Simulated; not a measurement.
**CH₆AlNSi: reading failed and doubtful runs**

3 inputs were typed for CH₆AlNSi. Each is run as it stands; the log then has to tell whether the result can be used.

The runs use an electronic-structure code, Gaussian basis; the settings change from run to run.

## 1. The geometry

An earlier PBE0-D4/def2-TZVP relaxation fixed the geometry.

SMILES `C[SiH]1[NH][AlH]1`, 10 atoms, charge 0, spin multiplicity 1.

Atoms are counted from 1 here; the program's logs count them from 0.

Bond lengths: C1–Si2 1.873 Å, C1–H5 1.094 Å, C1–H6 1.095 Å, C1–H7 1.091 Å, Si2–N3 1.761 Å, Si2–Al4 2.305 Å, Si2–H8 1.497 Å, N3–Al4 1.778 Å, N3–H9 1.009 Å, Al4–H10 1.582 Å. Angles: Si2–C1–H5 110.2°, Si2–C1–H6 110.4°, Si2–C1–H7 111.7°, H5–C1–H6 107.5°, H5–C1–H7 108.4°, H6–C1–H7 108.5°, C1–Si2–N3 117.1°, C1–Si2–Al4 128.6°, C1–Si2–H8 106.5°, N3–Si2–Al4 49.7°, N3–Si2–H8 114.8°, Al4–Si2–H8 124.3°, Si2–N3–Al4 81.3°, Si2–N3–H9 130.4°, Al4–N3–H9 148.3°, Si2–Al4–N3 49.0°, Si2–Al4–H10 176.5°, N3–Al4–H10 134.4°.

Geometry (Å):

```tsv
atom	x (Å)	y (Å)	z (Å)
C1	-1.63085	0.26085	-0.35798
Si2	-0.00110	-0.63821	-0.15036
N3	1.15813	0.05194	0.98121
Al4	2.13365	0.15574	-0.50148
H5	-2.18866	-0.15856	-1.20009
H6	-2.24813	0.14272	0.53831
H7	-1.48265	1.32679	-0.53918
H8	-0.33603	-2.07645	0.09230
H9	1.09346	0.19698	1.97778
H10	3.58518	0.68709	-0.83752
```

## 2. Try 1

Contents of in.yaml:

```yaml
crystal:
  periodic: [false, false, false]
  atoms:
    - {symbol: C, position_ang: [-1.943983, 0.220263, -0.217215]}
    - {symbol: Si, position_ang: [-0.173667, -0.630147, -0.071676]}
    - {symbol: N, position_ang: [1.028634, 0.097010, 0.995323]}
    - {symbol: Al, position_ang: [2.035198, 0.136494, -0.521234]}
    - {symbol: H, position_ang: [-2.015830, -0.116923, -1.215277]}
    - {symbol: H, position_ang: [-2.037067, 0.095449, 0.507400]}
    - {symbol: H, position_ang: [-1.364799, 1.289790, -0.573663]}
    - {symbol: H, position_ang: [-0.213786, -2.229147, 0.132220]}
    - {symbol: H, position_ang: [1.014076, 0.142065, 2.094027]}
    - {symbol: H, position_ang: [3.667321, 0.580865, -1.021304]}
basis:
  gaussian: {orbitals: aug-cc-pVDZ, final_grid: {core_spheres: 8, valence_spheres: 7, degree: 23}}
hamiltonian: {xc: {name: PBE}, dispersion: d4}
relax: {f_tol: 0.0001, max_steps: 3}
output: {forces: true}
```

On the command line:

```
> dft run in.yaml --threads 2 --pin off --events-out ev --progress --plain --max-ram 4352MiB
```

What it wrote:

```text
Functional definition: PBE
  name "PBE"
  cite "Perdew, Burke & Ernzerhof, Phys. Rev. Lett. 77, 3865 (1996) doi:10.1103/PhysRevLett.77.3865"
  parent pbe
  parameter kappa = 0.804
  parameter beta = 0.06672455060314922
  exchange = pbe_x(kappa = kappa, mu = beta*pi^2/3)
  correlation = pbe_c(beta = beta)
1503 factors; their error is unknown
mean field evaluation 1: about -17055.5964 eV, gradient 1.0e2 eV
mean field evaluation 2: about -16907.3442 eV, gradient 2.0e2 eV
mean field evaluation 4: about -17076.8188 eV, gradient 4.0e1 eV
mean field evaluation 8: about -17081.7440 eV, gradient 6.8e-1 eV
mean field evaluation 16: about -17081.6740 eV, gradient 7.1e-4 eV
mean field -17081.67396895 eV, -627.7399399845 hartree, gradient 3.4e-5 eV, S^2 0.000000; 0 other end points of the search recorded, 0 dependent functions left out
the calculation of the forces begins
reference -17081.67408710 eV, -627.7399443263 hartree; 23, 23 occupied and 131, 131 virtual orbitals, 1503 factors
relax step   1: F+E_penalty+E_count = -17081.88043315 eV  Δ(F+E_penalty+E_count) = +0.000e0 eV  max|allowed force component| = 3.736e1 eV/Å  Δτ_max = 0.0000 Å  (32 SCF iters, accepted)
these checks for a lower state are left out or cut short: starts, cluster_reference, orbital_swaps, neighbouring_geometries, increment
1503 factors; their error is unknown
mean field -17087.55087785 eV, -627.9559124032 hartree, gradient 2.0e-5 eV, S^2 0.000000; 0 other end points of the search recorded, 0 dependent functions left out
the calculation of the forces begins
reference -17087.55098401 eV, -627.9559163044 hartree; 23, 23 occupied and 131, 131 virtual orbitals, 1503 factors
relax step   2: F+E_penalty+E_count = -17087.75598462 eV  Δ(F+E_penalty+E_count) = -5.876e0 eV  max|allowed force component| = 4.277e0 eV/Å  Δτ_max = 0.1958 Å  (36 SCF iters, accepted)
these checks for a lower state are left out or cut short: starts, cluster_reference, orbital_swaps, neighbouring_geometries, increment
1503 factors; their error is unknown
mean field evaluation 32: about -17088.3065 eV, gradient 3.5e-3 eV
mean field -17088.23753067 eV, -627.9811464287 hartree, gradient 1.6e-5 eV, S^2 0.000000; 0 other end points of the search recorded, 0 dependent functions left out
the calculation of the forces begins
reference -17088.23763840 eV, -627.9811503879 hartree; 23, 23 occupied and 131, 131 virtual orbitals, 1503 factors
relax step   3: F+E_penalty+E_count = -17088.44168633 eV  Δ(F+E_penalty+E_count) = -6.857e-1 eV  max|allowed force component| = 1.574e0 eV/Å  Δτ_max = 0.1948 Å  (36 SCF iters, accepted)
Error: geometry relaxation did not converge after 3 steps: max|allowed force component| = 1.57e0 eV/Å (threshold 1.0e-4). Raise `relax.max_steps` over both its present limit and 3, loosen `relax.f_tol`, or start from a geometry closer to equilibrium. Where this run's directory can be resumed (`checkpoint.write`), a resume goes on for up to `relax.max_steps` more
```

It took 6 s on 2 threads of Arm Neoverse V2, shared host.

**Diagnosis.** It stopped unconverged. The relaxation is allowed too few steps for its threshold. The start was also shaken off the relaxed geometry, so there is far to go. Fix: raise relax.max_steps.

## 3. Try 2

Contents of in.yaml:

```yaml
crystal:
  periodic: [false, false, false]
  atoms:
    - {symbol: C, position_ang: [-1.630855, 0.260847, -0.357983]}
    - {symbol: Si, position_ang: [-0.001103, -0.638207, -0.150364]}
    - {symbol: N, position_ang: [1.158135, 0.051937, 0.981214]}
    - {symbol: Al, position_ang: [2.133650, 0.155742, -0.501475]}
    - {symbol: H, position_ang: [-2.188659, -0.158556, -1.200090]}
    - {symbol: H, position_ang: [-2.248134, 0.142718, 0.538310]}
    - {symbol: H, position_ang: [-1.482648, 1.326794, -0.539177]}
    - {symbol: Xx, position_ang: [-0.336030, -2.076446, 0.092303]}
    - {symbol: H, position_ang: [1.093461, 0.196982, 1.977779]}
    - {symbol: H, position_ang: [3.585182, 0.687089, -0.837517]}
basis:
  gaussian: {orbitals: def2-TZVPD}
magnetization: {spin_polarized: true, initial_magnetization: 0}
hamiltonian: {xc: {name: PBE}, dispersion: d3bjatm}
output: {forces: true}
```

Same command.

What it wrote:

```text
Error: YAML parse error: error: line 11 column 16: `Xx` is not an element symbol (H … Og, case-exact)
  --> <input>:11:16
   |
 9 |     - {symbol: H, position_ang: [-2.248134, 0.142718, 0.538310]}
10 |     - {symbol: H, position_ang: [-1.482648, 1.326794, -0.539177]}
11 |     - {symbol: Xx, position_ang: [-0.336030, -2.076446, 0.092303]}
   |                ^ `Xx` is not an element symbol (H … Og, case-exact)
12 |     - {symbol: H, position_ang: [1.093461, 0.196982, 1.977779]}
13 |     - {symbol: H, position_ang: [3.585182, 0.687089, -0.837517]}
   |
```

It took 0.05 s on 2 threads of Arm Neoverse V2, shared host.

**Diagnosis.** Refused before any calculation. An element symbol is wrong. Cure: correct the symbol.

## 4. Try 3

Contents of in.yaml:

```yaml
crystal:
  periodic: [false, false, false]
  atoms:
    - {symbol: C, position_ang: [-1.630855, 0.260847, -0.357983]}
    - {symbol: Si, position_ang: [-0.001103, -0.638207, -0.150364]}
    - {symbol: N, position_ang: [1.158135, 0.051937, 0.981214]}
    - {symbol: Al, position_ang: [2.133650, 0.155742, -0.501475]}
    - {symbol: H, position_ang: [-2.188659, -0.158556, -1.200090]}
    - {symbol: H, position_ang: [-2.248134, 0.142718, 0.538310]}
    - {symbol: H, position_ang: [-1.482648, 1.326794, -0.539177]}
    - {symbol: H, position_ang: [-0.336030, -2.076446, 0.092303]}
    - {symbol: H, position_ang: [1.093461, 0.196982, 1.977779]}
    - {symbol: H, position_ang: [3.585182, 0.687089, -0.837517]}
basis:
  gaussian: {orbitals: aug-pcseg-2}
total_charge: -1
magnetization: {spin_polarized: true, initial_magnetization: 2}
hamiltonian: {xc: {name: B97}}
output: {forces: true}
```

The command is unchanged.

What it wrote:

```text
Error: a molecule whose nuclei and cores have a total charge of 46 cannot have a net charge of -1 together with 2 unpaired electrons
```

Run time: 0.05 s. Hardware: 2 threads of Arm Neoverse V2, shared host.

What is wrong: The program refused the input. The number of unpaired electrons doesn't fit the electron count. Fix: make charge and initial_magnetization agree: an even electron count takes an even number of unpaired electrons.

## 5. How the tries ended

```tsv
try	level	ended	cause	time
1	PBE/aug-cc-pVDZ	not converged	the relaxation is allowed too few steps for its threshold	6 s
2	PBE/def2-TZVPD	refused	an element symbol is wrong	0.05 s
3	B97/aug-pcseg-2	refused	the number of unpaired electrons doesn't fit the electron count	0.05 s
```

**Reading.** 1 not converged, 2 refused. A refusal costs no computing time.
